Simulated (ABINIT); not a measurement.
Runs of ABINIT 10.8.3 (patched build) on Ge2W. Symmetry: I4/mmm, No. 139, tetragonal system. Conventional cell: a = 3.320 Å, b = 3.320 Å, c = 8.192 Å, α = 90.00°, β = 90.00°, γ = 90.00°. W (site symmetry 4/mmm) is surrounded by 10 Ge at 2.72 to 2.73 Å. Around Ge (site symmetry 4mm) lie 5 Ge at 2.72 to 2.73 Å and 5 W at 2.72 to 2.73 Å. 

```tsv
task	cell	k mesh	cutoff (eV)	bands in the sums	broadening (eV)	scissor shift (eV)	tensor components	cell freedom (optcell)	gap on the mesh (eV)	pressure (GPa)	largest force (eV/Å)
single point	as given	8 × 8 × 8	952	-	-	-	-	-	none	-4.0	(b)
optical spectrum	as given	12 × 12 × 12	952	27	0.2	0	[11, 33]	-	none	-3.9	0.60
single point	cell relaxed	8 × 8 × 8	1061	-	-	-	-	-	none	(a)	-
relaxation of cell and atoms	relaxed	8 × 8 × 8	1061	-	-	-	-	2	none	0.0	-
```

Alike in all rows: level PBEsol; potentials or basis PseudoDojo NC SR PBEsol v0.4.1 standard; no spin polarisation; smearing fermi-dirac 0.05 eV.

Fill in the values left out.

(a) -0.1; (b) 0.61.

Caveats: the cell's inner coordinates are idealised or old, which leaves forces on the atoms (some runs); the intraband (Drude) term is left out (some runs); spectra need much finer meshes, so this one isn't converged (some runs); independent-particle spectra lack excitons (some runs).

A k mesh can miss the band edges, and the runs leave out spin-orbit coupling on Ge, W.

A gap of «none» marks a metal or a gap under the smearing width.

Timing: 4 timed runs behind this (inputs of 3 atoms) took 41 s to 8.4 min of wall time each, on 4 MPI ranks of AMD EPYC 9R45 (Zen 5) or Intel Xeon 6975P-C (Granite Rapids). Of these: PBEsol single point (2 runs), 41 to 44 s each; PBEsol cell relaxation, 8.4 min. Launch command of the longest: `mpirun --bind-to none -np 4 abinit run.abi > log 2>&1`. Each time covers all that its run computed. The hosts were shared with other jobs.
